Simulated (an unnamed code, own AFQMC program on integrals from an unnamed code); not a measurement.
**TiO (singlet): AFQMC on the coupled-cluster ladder at distance Ti1–O2 = 1.581 Å, def2-SVP**

How near does AFQMC come to the top of the ladder for TiO (singlet)?

Computed with the unnamed code, Gaussian basis, and an in-house AFQMC program on its integrals; all values are calculated. Level: def2-SVP, frozen cores.

Plan: PBE (unrestricted); r2SCAN (unrestricted); PBE0 (unrestricted); B3LYP (unrestricted); wB97M-V (unrestricted); B2PLYP (unrestricted); CCSD(T) on RHF; CCSDT(Q) on RHF; Phaseless AFQMC, single-determinant trial on RHF; Free-projection AFQMC, CISD trial on RHF; Phaseless AFQMC, CID trial on RHF; UHF; CCSD(T) on UHF; CCSDT(Q) on UHF; Phaseless AFQMC, CISD trial on UHF; Phaseless AFQMC, single-determinant trial on UHF; Phaseless AFQMC, CID trial on UHF.

15 further runs of the same task are left out: 15 that didn't finish.

## (1) The geometry

The geometry derives from a PBE0/def2-TZVP stationary point (not a proven minimum). One bond is set to the value named and the two fragments are kept rigid.

2 atoms, charge 0, spin multiplicity 1.

Atoms are counted from 1 here; the program's logs count them from 0.

Bond lengths: Ti1–O2 1.581 Å.

## (2) PBE (unrestricted)

in.yaml reads:

```yaml
crystal:
  periodic: [false, false, false]
  atoms:
    - {symbol: Ti, position_ang: [0.000000, 0.000000, 0.000000]}
    - {symbol: O, position_ang: [0.000000, 0.000000, 1.581349]}
basis:
  gaussian: {orbitals: def2-SVP}
magnetization: {spin_polarized: true, initial_magnetization: 0}
hamiltonian: {xc: {name: PBE}}
output: {orbitals: {seedname: orbitals}}
```

Command:

```console
$ dft run in.yaml --threads 1 --pin off --events-out ev --progress --plain --max-ram 1382MiB
```

Standard output:

```text
Functional definition: PBE
  name "PBE"
  cite "Perdew, Burke & Ernzerhof, Phys. Rev. Lett. 77, 3865 (1996) doi:10.1103/PhysRevLett.77.3865"
  parent pbe
  parameter kappa = 0.804
  parameter beta = 0.06672455060314922
  exchange = pbe_x(kappa = kappa, mu = beta*pi^2/3)
  correlation = pbe_c(beta = beta)
523 factors; their error is unknown
mean field evaluation 1: about -25137.4102 eV, gradient 4.6e1 eV
mean field evaluation 2: about -24979.3274 eV, gradient 1.5e2 eV
mean field evaluation 4: about -25127.8330 eV, gradient 7.4e1 eV
mean field evaluation 8: about -25148.1480 eV, gradient 3.3e-1 eV
mean field evaluation 16: about -25148.2362 eV, gradient 9.1e-1 eV
mean field evaluation 32: about -25148.6647 eV, gradient 1.0e-5 eV
mean field evaluation 64: about -25148.6549 eV, gradient 1.6e-1 eV
mean field evaluation 96: about -25146.2834 eV, gradient 1.6e1 eV
mean field evaluation 128: about -25148.6647 eV, gradient 1.9e-6 eV
mean field evaluation 160: about -25145.1025 eV, gradient 1.4e1 eV
mean field evaluation 192: about -25148.6573 eV, gradient 3.1e-1 eV
mean field -25148.66466164 eV, -924.1963799381 hartree, gradient 9.8e-6 eV, S^2 0.926640; 14 other end points of the search recorded, 0 dependent functions left out
reference -25148.66470759 eV, -924.1963816267 hartree; 15, 15 occupied and 30, 30 virtual orbitals, 523 factors
Total energy: -25148.66470759 eV, -924.1963816267 hartree
```

It took 18 s on 1 thread of Arm Neoverse V1, shared host.

From the report: ⟨S²⟩ of the determinant 0.927 (pure singlet: 0.00). The determinant is far from a pure spin state, so its energy mixes those of several spin states (harmless only where they are near-degenerate, as at dissociation).

## (3) r2SCAN (unrestricted)

in.yaml, as its differences from that of step 2:

```diff
@@ -8,3 +8,2 @@
 magnetization: {spin_polarized: true, initial_magnetization: 0}
-hamiltonian: {xc: {name: PBE}}
-output: {orbitals: {seedname: orbitals}}
+hamiltonian: {xc: {name: r2SCAN}}
```

Same command.

Standard output (excerpt; [...] marks lines left out):

```text
Functional definition: r2SCAN
  name "r2SCAN"
  cite "Furness, Kaplan, Ning, Perdew & Sun, J. Phys. Chem. Lett. 11, 8208 (2020) doi:10.1021/acs.jpclett.0c02405"
  cite "Furness, Kaplan, Ning, Perdew & Sun, J. Phys. Chem. Lett. 11, 9248 (2020) doi:10.1021/acs.jpclett.0c03077"
  parent r2scan
[...]
523 factors; their error is unknown
[...]
mean field -25154.78403626 eV, -924.4212628075 hartree, gradient 5.7e-6 eV, S^2 0.997669; 12 other end points of the search recorded, 0 dependent functions left out
reference -25154.78407446 eV, -924.4212642114 hartree; 15, 15 occupied and 30, 30 virtual orbitals, 523 factors
Total energy: -25154.78407446 eV, -924.4212642114 hartree
```

Run time: 50 s. Hardware: 1 thread of Arm Neoverse V1, shared host.

From the report: ⟨S²⟩ of the determinant 0.998 (pure singlet: 0.00). The determinant is far from a pure spin state, so its energy mixes those of several spin states (harmless only where they are near-degenerate, as at dissociation).

## (4) PBE0 (unrestricted)

in.yaml, as its differences from that of step 3:

```diff
@@ -8,2 +8,3 @@
 magnetization: {spin_polarized: true, initial_magnetization: 0}
-hamiltonian: {xc: {name: r2SCAN}}
+hamiltonian: {xc: {name: PBE0}}
+output: {orbitals: {seedname: orbitals}}
```

The command is unchanged.

Standard output (excerpt; [...] marks lines left out):

```text
Functional definition: PBE0
  name "PBE0"
  cite "Adamo & Barone, J. Chem. Phys. 110, 6158 (1999) doi:10.1063/1.478522"
  cite "Perdew, Burke & Ernzerhof, Phys. Rev. Lett. 77, 3865 (1996) doi:10.1103/PhysRevLett.77.3865"
  parent pbe
[...]
478 factors; integrals over basis functions are off by at most 1.3e-3 eV
[...]
mean field -25148.83352520 eV, -924.2025855596 hartree, gradient 1.5e-5 eV, S^2 1.002638; 9 other end points of the search recorded, 0 dependent functions left out
reference -25148.83356109 eV, -924.2025868782 hartree; 15, 15 occupied and 30, 30 virtual orbitals, 478 factors
Total energy: -25148.83356109 eV, -924.2025868782 hartree
```

Wall time 9.5 s (1 thread of Arm Neoverse V1, shared host).

From the report: ⟨S²⟩ of the determinant 1.003 (pure singlet: 0.00). The determinant is far from a pure spin state, so its energy mixes those of several spin states (harmless only where they are near-degenerate, as at dissociation).

## (5) B3LYP (unrestricted)

in.yaml, as its differences from that of step 4:

```diff
@@ -8,3 +8,2 @@
 magnetization: {spin_polarized: true, initial_magnetization: 0}
-hamiltonian: {xc: {name: PBE0}}
-output: {orbitals: {seedname: orbitals}}
+hamiltonian: {xc: {name: B3LYP}}
```

Same command.

Standard output (excerpt; [...] marks lines left out):

```text
Functional definition: B3LYP
  name "B3LYP"
  cite "Stephens, Devlin, Chabalowski & Frisch, J. Phys. Chem. 98, 11623 (1994) doi:10.1021/j100096a001"
  cite "Becke, Phys. Rev. A 38, 3098 (1988) doi:10.1103/PhysRevA.38.3098"
  cite "Lee, Yang & Parr, Phys. Rev. B 37, 785 (1988) doi:10.1103/PhysRevB.37.785"
  cite "Vosko, Wilk & Nusair, Can. J. Phys. 58, 1200 (1980) doi:10.1139/p80-159"
[...]
478 factors; integrals over basis functions are off by at most 1.3e-3 eV
[...]
mean field -25156.99614602 eV, -924.5025563418 hartree, gradient 3.5e-6 eV, S^2 1.002501; 7 other end points of the search recorded, 0 dependent functions left out
reference -25156.99633278 eV, -924.5025632052 hartree; 15, 15 occupied and 30, 30 virtual orbitals, 478 factors
Total energy: -25156.99633278 eV, -924.5025632052 hartree
```

Wall time 7.5 s (1 thread of Arm Neoverse V1, shared host).

From the report: ⟨S²⟩ of the determinant 1.003 (pure singlet: 0.00). The determinant is far from a pure spin state, so its energy mixes those of several spin states (harmless only where they are near-degenerate, as at dissociation).

## (6) wB97M-V (unrestricted)

in.yaml, as its differences from that of step 5:

```diff
@@ -8,2 +8,3 @@
 magnetization: {spin_polarized: true, initial_magnetization: 0}
-hamiltonian: {xc: {name: B3LYP}}
+hamiltonian: {xc: {name: wB97M-V}}
+output: {orbitals: {seedname: orbitals}}
```

Same command.

Standard output (excerpt; [...] marks lines left out):

```text
Functional definition: wB97M-V
  name "wB97M-V"
  cite "Mardirossian & Head-Gordon, J. Chem. Phys. 144, 214110 (2016) doi:10.1063/1.4952647"
  cite "Becke, J. Chem. Phys. 107, 8554 (1997) doi:10.1063/1.475007"
  cite "Vydrov & Van Voorhis, J. Chem. Phys. 133, 244103 (2010) doi:10.1063/1.3521275"
  # Of w^i u^j: cxij and so on, Table III.
[...]
  gx(w, u) = 1 - cx + cx01*u + cx10*w
  gss(w, u) = css00 + css04*u^4 + css10*w + css20*w^2 + css43*w^4*u^3
  gos(w, u) = cos00 + cos10*w + (cos20 + cos21*u)*w^2 + (cos60 + cos61*u)*w^6
[...]
      + integral(e_c_pw_mod_opposite_spin*gos(b97_w_opposite, b97_u_opposite)) + vv10(b, c)
478 factors; integrals over basis functions are off by at most 1.3e-3 eV
88 factors; integrals over basis functions are off by at most 3.6e-4 eV
[...]
mean field -25154.32290784 eV, -924.4043166506 hartree, gradient 2.3e-5 eV, S^2 1.004191; 6 other end points of the search recorded, 0 dependent functions left out
reference -25154.32295071 eV, -924.4043182262 hartree; 15, 15 occupied and 30, 30 virtual orbitals, 478 factors
Total energy: -25154.32295071 eV, -924.4043182262 hartree
```

It took 25 s on 1 thread of Arm Neoverse V1, shared host.

From the report: ⟨S²⟩ of the determinant 1.004 (pure singlet: 0.00). The determinant is far from a pure spin state, so its energy mixes those of several spin states (harmless only where they are near-degenerate, as at dissociation).

## (7) B2PLYP (unrestricted)

in.yaml, as its differences from that of step 6:

```diff
@@ -8,3 +8,3 @@
 magnetization: {spin_polarized: true, initial_magnetization: 0}
-hamiltonian: {xc: {name: wB97M-V}}
-output: {orbitals: {seedname: orbitals}}
+hamiltonian: {xc: {name: B2PLYP}}
+correlation: {electrons: outside_noble_gas}
```

The command is unchanged.

Standard output (excerpt; [...] marks lines left out):

```text
Functional definition: B2PLYP
  name "B2PLYP"
  cite "Grimme, J. Chem. Phys. 124, 034108 (2006) doi:10.1063/1.2148954"
  cite "Becke, Phys. Rev. A 38, 3098 (1988) doi:10.1103/PhysRevA.38.3098"
  cite "Lee, Yang & Parr, Phys. Rev. B 37, 785 (1988) doi:10.1103/PhysRevB.37.785"
[...]
478 factors; integrals over basis functions are off by at most 1.3e-3 eV
[...]
mean field -25145.19673213 eV, -924.0689358795 hartree, gradient 6.0e-6 eV, S^2 1.004856; 4 other end points of the search recorded, 0 dependent functions left out
10 core orbitals not correlated: weight in the atoms' cores, before any rotation towards them, 0.977 or more for the frozen orbitals, at most 0.019 for the correlated occupied ones
reference -25145.19684826 eV, -924.0689401471 hartree; 5, 5 occupied and 30, 30 virtual orbitals, 478 factors
second order -11.12452606 eV of doubles, -0.00000000 eV of singles
Total energy: -25148.20047030 eV, -924.1793212210 hartree
```

Wall time 9.5 s (1 thread of Arm Neoverse V1, shared host).

From the report: ⟨S²⟩ of the determinant 1.005 (pure singlet: 0.00). The determinant is far from a pure spin state, so its energy mixes those of several spin states (harmless only where they are near-degenerate, as at dissociation).

## (8) CCSD(T) on RHF

in.yaml reads:

```yaml
crystal:
  periodic: [false, false, false]
  atoms:
    - {symbol: Ti, position_ang: [0.000000, 0.000000, 0.000000]}
    - {symbol: O, position_ang: [0.000000, 0.000000, 1.581349]}
basis:
  gaussian: {orbitals: def2-SVP}
magnetization: {spin_polarized: false}
correlation: {method: ccsd_t, electrons: outside_noble_gas, hamiltonian_folder: ham}
```

Launched as before.

Standard output (excerpt; [...] marks lines left out):

```text
Functional definition: HF
  name "HF"
  cite "Fock, Z. Phys. 61, 126 (1930) doi:10.1007/BF01340294"
  parent pbe
[...]
478 factors; integrals over basis functions are off by at most 1.3e-3 eV
[...]
mean field -25116.27558721 eV, -923.0061034070 hartree, gradient 1.6e-6 eV, S^2 0.000000; 9 other end points of the search recorded, 0 dependent functions left out; unrestricted orbitals would lower it
[...]
determinant -25116.27558721 eV, -923.0061034070 hartree, with singles and doubles -25124.99720617 eV, -923.3266169920 hartree
determinant -25115.53394870 eV, -922.9788486942 hartree, with singles and doubles -25123.07335338 eV, -923.2559167061 hartree
determinant -25113.51484867 eV, -922.9046481368 hartree, with singles and doubles -25121.36123942 eV, -923.1929976784 hartree
unrestricted determinant -25118.37566026 eV, -923.0832796681 hartree, S^2 1.0101
10 core orbitals not correlated: weight in the atoms' cores, before any rotation towards them, 0.980 or more for the frozen orbitals, at most 0.016 for the correlated occupied ones
reference -25116.27558721 eV, -923.0061034070 hartree; 5, 5 occupied and 30, 30 virtual orbitals, 478 factors
second order -9.27268395 eV of doubles, -0.00000000 eV of singles
cycle   1  -8.72012172 eV  change    1.5e-3 eV  update   3.3e-3
[...]
cycle  10  -8.72367531 eV  change    1.8e-6 eV  update   4.6e-6
perturbative correction -0.81838584 eV, -0.0300751248 hartree
Total energy: -25125.81764836 eV, -923.3567676862 hartree
```

It took 4.6 s on 1 thread of Arm Neoverse V1, shared host.

From the report: correlation -9.5421 eV; T1 0.052; largest double amplitude 0.13.

This run also writes the integrals to the folder ham.

## (9) CCSDT(Q) on RHF

in.yaml, as its differences from that of step 8:

```diff
@@ -8,2 +8,2 @@
 magnetization: {spin_polarized: false}
-correlation: {method: ccsd_t, electrons: outside_noble_gas, hamiltonian_folder: ham}
+correlation: {method: ccsdt_q, electrons: outside_noble_gas}
```

Launched as before.

Standard output (excerpt; [...] marks lines left out):

```text
Functional definition: HF
  name "HF"
  cite "Fock, Z. Phys. 61, 126 (1930) doi:10.1007/BF01340294"
  parent pbe
[...]
824 factors; integrals over basis functions are off by at most 2.4e-7 eV
[...]
mean field -25116.27569918 eV, -923.0061075218 hartree, gradient 1.8e-6 eV, S^2 0.000000; 9 other end points of the search recorded, 0 dependent functions left out; unrestricted orbitals would lower it
[...]
determinant -25116.27569918 eV, -923.0061075218 hartree, with singles and doubles -25124.99743648 eV, -923.3266254558 hartree
determinant -25115.53404033 eV, -922.9788520616 hartree, with singles and doubles -25123.07346028 eV, -923.2559206345 hartree
determinant -25113.51495808 eV, -922.9046521577 hartree, with singles and doubles -25121.36135690 eV, -923.1930019959 hartree
unrestricted determinant -25118.37576745 eV, -923.0832836073 hartree, S^2 1.0101
10 core orbitals not correlated: weight in the atoms' cores, before any rotation towards them, 0.980 or more for the frozen orbitals, at most 0.016 for the correlated occupied ones
reference -25116.27569918 eV, -923.0061075218 hartree; 5, 5 occupied and 30, 30 virtual orbitals, 824 factors
second order -9.27279375 eV of doubles, -0.00000000 eV of singles
cycle   1  -7.40217045 eV  change     1.9e0 eV  update   3.1e-1
[...]
cycle  26  -9.53853845 eV  change    4.6e-7 eV  update   3.9e-7
perturbative correction -0.07814095 eV, -0.0028716268 hartree
Total energy: -25125.89237858 eV, -923.3595139712 hartree
```

It took 10 s on 1 thread of Arm Neoverse V1, shared host.

From the report: correlation -9.6167 eV; T1 0.054; largest double amplitude 0.14.

## (10) Phaseless AFQMC, single-determinant trial on RHF

It reads the integrals that the CCSD(T) run on this determinant wrote.

Command:

```console
$ afqmc ham --method phaseless --trial hf --walkers 140 --populations 1 --least-time 40 --time-step 0.005 --steps-per-block 20 --equilibration-blocks 160 --max-blocks 600 --target-error 0.00114 --factor-cut 1e-05 --seed 9812 --taylor-order 6
```

Standard output:

```text
orbitals 35  electrons 5 5  factors 299 of 478
reference energy -923.00610341 Eh
CCSD correlation -0.32058932 Eh in 17 cycles, weight of the determinant in the CISD state 0.8022
energy of the start -923.006103 Eh
 block  time / (1/Eh)  mean weight  energy / Eh
     1     0.100  1.0038  -923.090364
     2     0.200  1.0003  -923.132387
     3     0.300  1.0016  -923.172476
     4     0.400  1.0026  -923.216632
     5     0.500  1.0015  -923.257723
     6     0.600  1.0017  -923.252478
     7     0.700  1.0020  -923.254675
     8     0.800  1.0003  -923.311850
     9     0.900  1.0019  -923.295193
    10     1.000  1.0016  -923.323376
    20     2.000  1.0009  -923.324820
    39     3.900  1.0015  -923.324170
    58     5.800  1.0000  -923.397409
    77     7.700  1.0003  -923.344986
    96     9.600  0.9982  -923.399359
   115    11.500  1.0036  -923.415515
   134    13.400  0.9986  -923.276579
   153    15.300  0.9979  -923.364583
   172    17.200  0.9995  -923.258261
   191    19.100  1.0001  -923.391707
   210    21.000  1.0022  -923.493442
   229    22.900  1.0006  -923.407836
   248    24.800  1.0003  -923.383833
   267    26.700  1.0005  -923.328341
   286    28.600  0.9981  -923.340045
   305    30.500  0.9974  -923.343837
   324    32.400  0.9981  -923.371847
   343    34.300  1.0020  -923.330777
   362    36.200  0.9991  -923.301578
   381    38.100  1.0007  -923.442200
   400    40.000  0.9999  -923.372390
   419    41.900  1.0035  -923.364350
   438    43.800  0.9995  -923.355006
   457    45.700  1.0012  -923.311106
   476    47.600  0.9999  -923.331008
   495    49.500  0.9978  -923.339259
   514    51.400  0.9991  -923.333761
   533    53.300  1.0010  -923.378177
   552    55.200  1.0006  -923.373675
   571    57.100  0.9995  -923.378732
   590    59.000  0.9979  -923.387886
   609    60.900  0.9984  -923.320153
   628    62.800  0.9989  -923.345499
   647    64.700  0.9964  -923.350470
   666    66.600  1.0033  -923.417325
   685    68.500  1.0043  -923.528257
   704    70.400  1.0023  -923.306522
   723    72.300  1.0017  -923.405583
   742    74.200  1.0024  -923.315341
blocks merged  error / Eh  count
     1  0.001993  600
     2  0.002609  300
     4  0.003264  150
     8  0.003945  75
    16  0.004558  37
    32  0.004060  18
    64  0.004216  9
energy -923.362145 +/- 0.004558 Eh
```

Energy -25125.9640 ± 0.1240 eV. The run doesn't count as converged. Caveats: constraint bias not in the error; error above the target.

## (11) Free-projection AFQMC, CISD trial on RHF

It reads the integrals that the CCSD(T) run on this determinant wrote.

Command:

```console
$ afqmc ham --method free --trial cisd --walkers 70 --time-step 0.03 --max-blocks 80 --target-error 0.00038 --factor-cut 1e-05 --seed 3015 --times 0,0.21,0.42,0.81,1.2,1.8,2.4,3 --taylor-order 8
```

Standard output:

```text
orbitals 35  electrons 5 5  factors 299 of 478
reference energy -923.00610341 Eh
CCSD correlation -0.32058932 Eh in 17 cycles, weight of the determinant in the CISD state 0.8022
repeat  energy at the last time / Eh  error
    10  -923.349221  0.008632
    20  -923.352221  0.005986
    30  -923.352218  0.005377
    40  -923.351993  0.004597
    50  -923.352521  0.003886
    60  -923.354282  0.003416
    70  -923.355563  0.003569
    80  -923.356747  0.003460
time / (1/Eh)  energy / Eh  error  mean overlap
  0.00  -923.326986  0.001102  1.2461
  0.21  -923.336921  0.001147  1.2493
  0.42  -923.343100  0.001010  1.2515
  0.81  -923.350123  0.001379  1.2549
  1.20  -923.353379  0.001595  1.2667
  1.80  -923.353138  0.002184  1.3051
  2.40  -923.355834  0.002561  1.3024
  3.00  -923.356747  0.003460  1.3368
energy -923.356747 +/- 0.003460 Eh
```

Energy -25125.8171 ± 0.0942 eV. The run doesn't count as converged. Caveats: remainder of the start not in the error; error above the target.

## (12) Phaseless AFQMC, CID trial on RHF (settings varied)

It reads the integrals that the CCSD(T) run on this determinant wrote.

Command:

```console
$ afqmc ham --method phaseless --trial cid --walkers 2 --populations 1 --least-time 40 --time-step 0.0025 --steps-per-block 10 --equilibration-blocks 120 --max-blocks 2400 --target-error 0.00076 --factor-cut 1e-05 --seed 2777 --taylor-order 4
```

Standard output:

```text
orbitals 35  electrons 5 5  factors 299 of 478
reference energy -923.00610341 Eh
CCSD correlation -0.32058932 Eh in 17 cycles, weight of the determinant in the CISD state 0.8022
energy of the start -923.330850 Eh
 block  time / (1/Eh)  mean weight  energy / Eh
     1     0.025  1.0051  -923.325522
     2     0.050  0.9938  -923.328365
     3     0.075  0.9996  -923.321461
     4     0.100  0.9999  -923.322574
     5     0.125  1.0030  -923.309906
     6     0.150  1.0006  -923.311109
     7     0.175  0.9992  -923.309181
     8     0.200  0.9982  -923.309473
     9     0.225  0.9995  -923.318094
    10     0.250  1.0072  -923.331073
    64     1.600  0.9989  -923.348412
   127     3.175  1.0013  -923.288279
   190     4.750  1.0028  -923.369158
   253     6.325  0.9985  -923.405663
   316     7.900  1.0007  -923.338365
   379     9.475  1.0061  -923.419508
   442    11.050  0.9783  -923.277107
   505    12.625  1.0132  -923.453426
   568    14.200  1.0064  -923.222690
   631    15.775  1.0005  -923.378971
   694    17.350  0.9958  -923.378337
   757    18.925  1.0020  -924.121425
   820    20.500  0.9928  -923.281886
   883    22.075  0.9960  -923.404624
   946    23.650  1.0010  -923.046695
  1009    25.225  1.0025  -923.319509
  1072    26.800  0.9963  -923.337218
  1135    28.375  0.9985  -923.315196
  1198    29.950  1.0001  -923.236139
  1261    31.525  0.9993  -923.311381
  1324    33.100  0.9982  -923.418169
  1387    34.675  0.9994  -923.286340
  1450    36.250  1.0002  -923.393519
  1513    37.825  1.0041  -923.314312
  1576    39.400  0.9996  -923.356330
  1639    40.975  0.9982  -923.231565
  1702    42.550  1.0038  -923.519101
  1765    44.125  0.9956  -923.331446
  1828    45.700  1.0037  -923.341432
  1891    47.275  1.0058  -923.655335
  1954    48.850  0.9984  -923.637000
  2017    50.425  1.0087  -923.214022
  2080    52.000  1.0052  -923.374017
  2143    53.575  0.9991  -923.637851
  2206    55.150  1.0021  -923.419563
  2269    56.725  0.9963  -923.359117
  2332    58.300  0.9997  -923.296440
  2395    59.875  0.9949  -923.403080
  2458    61.450  1.0028  -923.532856
blocks merged  error / Eh  count
     1  0.004493  2400
     2  0.005940  1200
     4  0.007997  600
     8  0.010567  300
    16  0.012339  150
    32  0.013836  75
    64  0.016505  37
   128  0.018795  18
   256  0.020763  9
energy -923.376119 +/- 0.018795 Eh
```

Energy -25126.3442 ± 0.5114 eV. The run doesn't count as converged. Caveats: constraint bias not in the error; error above the target.

[end of part 1 of 2]
